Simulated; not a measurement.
**MoH+ (septet): one geometry, many settings**

What do other methods and options give for MoH+ (septet) at this geometry, and how long do they take?

Method: the settings change from run to run; program: unnamed code, Gaussian basis.

7 further runs of the same task are left out: 2 for a known fault of the program, 2 that didn't finish, 3 set aside as unsound or not needed.

## (1) The geometry

The geometry is a PBE0/def2-TZVP stationary point (not a proven minimum) of the parent state, kept for this charge and spin. No spin-orbit coupling is included. Elements past krypton take def2 core potentials.

2 atoms, charge 1, spin multiplicity 7.

Atoms are counted from 1 here; the program's logs count them from 0.

Bond lengths: Mo1–H2 1.666 Å.

## (2) HF/def2-TZVP

in.yaml reads:

```yaml
crystal:
  periodic: [false, false, false]
  atoms:
    - {symbol: Mo, position_ang: [0.000000, 0.000000, 0.000000]}
    - {symbol: H, position_ang: [0.000000, 0.000000, 1.666200]}
basis:
  gaussian: {orbitals: def2-TZVP}
total_charge: 1
magnetization: {spin_polarized: false, initial_magnetization: 6}
hamiltonian: {xc: hf}
output: {orbitals: {seedname: orbitals}}
```

On the command line:

```bash
$ dft run in.yaml --threads 1 --pin off --events-out ev --progress --plain --max-ram 2393MiB
```

Output:

```text
Functional definition: HF
  name "HF"
  cite "Fock, Z. Phys. 61, 126 (1930) doi:10.1007/BF01340294"
  parent pbe
  exchange = exact_x
  correlation = 0
504 factors; their error is unknown
mean field evaluation 1: about -1842.7022 eV, gradient 2.3e1 eV
mean field evaluation 2: about -1844.1046 eV, gradient 1.0e1 eV
mean field evaluation 4: about -1844.5715 eV, gradient 4.8e-1 eV
mean field evaluation 8: about -1844.9027 eV, gradient 1.9e-1 eV
mean field evaluation 16: about -1841.2650 eV, gradient 1.8e1 eV
mean field -1844.90310863 eV, -67.7989387219 hartree, gradient 2.8e-5 eV, S^2 12.000000; 0 other end points of the search recorded, 0 dependent functions left out
reference -1844.90310863 eV, -67.7989387219 hartree; 10, 4 occupied and 36, 42 virtual orbitals, 504 factors
Total energy: -1844.90310863 eV, -67.7989387219 hartree
```

Wall time 0.15 s (1 thread of Arm Neoverse V2, shared host).

## (3) MP2 on ROHF/def2-TZVP

in.yaml, as its differences from that of step 2:

```diff
@@ -9,3 +9,2 @@
 magnetization: {spin_polarized: false, initial_magnetization: 6}
-hamiltonian: {xc: hf}
-output: {orbitals: {seedname: orbitals}}
+correlation: {method: mp2, electrons: outside_noble_gas}
```

Launched as before.

Output:

```text
Functional definition: HF
  name "HF"
  cite "Fock, Z. Phys. 61, 126 (1930) doi:10.1007/BF01340294"
  parent pbe
  exchange = exact_x
  correlation = 0
407 factors; integrals over basis functions are off by at most 1.1e-3 eV
mean field evaluation 1: about -1843.0134 eV, gradient 2.3e1 eV
mean field evaluation 2: about -1843.0198 eV, gradient 2.3e1 eV
mean field evaluation 4: about -1844.8496 eV, gradient 3.3e0 eV
mean field evaluation 8: about -1844.9020 eV, gradient 3.1e-1 eV
mean field evaluation 16: about -1844.9033 eV, gradient 2.0e-6 eV
mean field -1844.90329662 eV, -67.7989456306 hartree, gradient 2.0e-6 eV, S^2 12.000000; 0 other end points of the search recorded, 0 dependent functions left out
4 core orbitals not correlated: weight in the atoms' cores, before any rotation towards them, 0.999 or more for the frozen orbitals, at most 0.001 for the correlated occupied ones
reference -1844.90329662 eV, -67.7989456306 hartree; 6, 0 occupied and 36, 42 virtual orbitals, 407 factors
second order -1.43676855 eV of doubles, -0.00000345 eV of singles
Total energy: -1846.34006862 eV, -67.8517460276 hartree
```

Wall time 0.3 s (1 thread of Arm Neoverse V2, shared host).

## (4) NEVPT2(6,10)/def2-mTZVP

in.yaml reads:

```yaml
crystal:
  periodic: [false, false, false]
  atoms:
    - {symbol: Mo, position_ang: [0.000000, 0.000000, 0.000000]}
    - {symbol: H, position_ang: [0.000000, 0.000000, 1.666200]}
basis:
  gaussian: {orbitals: def2-mTZVP, point_charges: [{charge: -0.50, position_ang: [4.036, 0.553, -0.274]}]}
total_charge: 1
magnetization: {spin_polarized: false, initial_magnetization: 6}
hamiltonian: {pseudopotentials: {relativity: none}}
correlation: {method: sc_nevpt2, electrons: outside_noble_gas, active_space: {window: {electrons: 6, orbitals: 10}}}
```

Launched as before.

Output:

```text
Functional definition: HF
  name "HF"
  cite "Fock, Z. Phys. 61, 126 (1930) doi:10.1007/BF01340294"
  parent pbe
  exchange = exact_x
  correlation = 0
417 factors; integrals over basis functions are off by at most 2.0e-4 eV
mean field evaluation 1: about -1844.5226 eV, gradient 2.3e1 eV
mean field evaluation 2: about -1844.5354 eV, gradient 2.3e1 eV
mean field evaluation 4: about -1846.4424 eV, gradient 3.3e0 eV
mean field evaluation 8: about -1846.4985 eV, gradient 3.4e-1 eV
mean field evaluation 16: about -1846.5001 eV, gradient 2.1e-6 eV
mean field -1846.50009214 eV, -67.8576267833 hartree, gradient 2.2e-6 eV, S^2 12.000000; 0 other end points of the search recorded, 0 dependent functions left out
reference -1846.50009214 eV, -67.8576267833 hartree; 10, 4 occupied and 26, 32 virtual orbitals, 417 factors
state -1846.79283218 eV, -67.8683847816 hartree
state -1846.79283218 eV, -67.8683847816 hartree; corrected -1847.02877915 eV, -67.8770556725 hartree
Total energy: -1847.02877915 eV, -67.8770556725 hartree
```

Run time: 2.8 s. Hardware: 1 thread of Arm Neoverse V2, shared host.

From the report: 210 determinants; active occupations 1.00, 1.00, 1.00, 1.00, 1.00, 1.00, 0.00, 0.00, 0.00, 0.00.

## (5) The runs in one table

| level | correlated | functions | energy (eV) | time |
| --- | --- | --- | --- | --- |
| HF/def2-TZVP |  | 46 | -1844.9031 | 0.15 s |
| MP2 on ROHF/def2-TZVP | outside noble gas | 46 | -1846.3401 | 0.3 s |
| NEVPT2(6,10)/def2-mTZVP (beside a point charge) | outside noble gas | 36 | -1847.0288 | 2.8 s |

## (6) Outcome

```
quantity                                                   value
    runs                                                       3
quickest                                    HF/def2-TZVP, 0.15 s
 slowest  NEVPT2(6,10)/def2-mTZVP (beside a point charge), 2.8 s
```

**Reading.** Total energies in different bases, with other cores or another treatment of relativity can't be set against each other. NEVPT2(6,10)/def2-mTZVP (beside a point charge) took 19 times as long as HF/def2-TZVP; the jobs differ in more than the method.
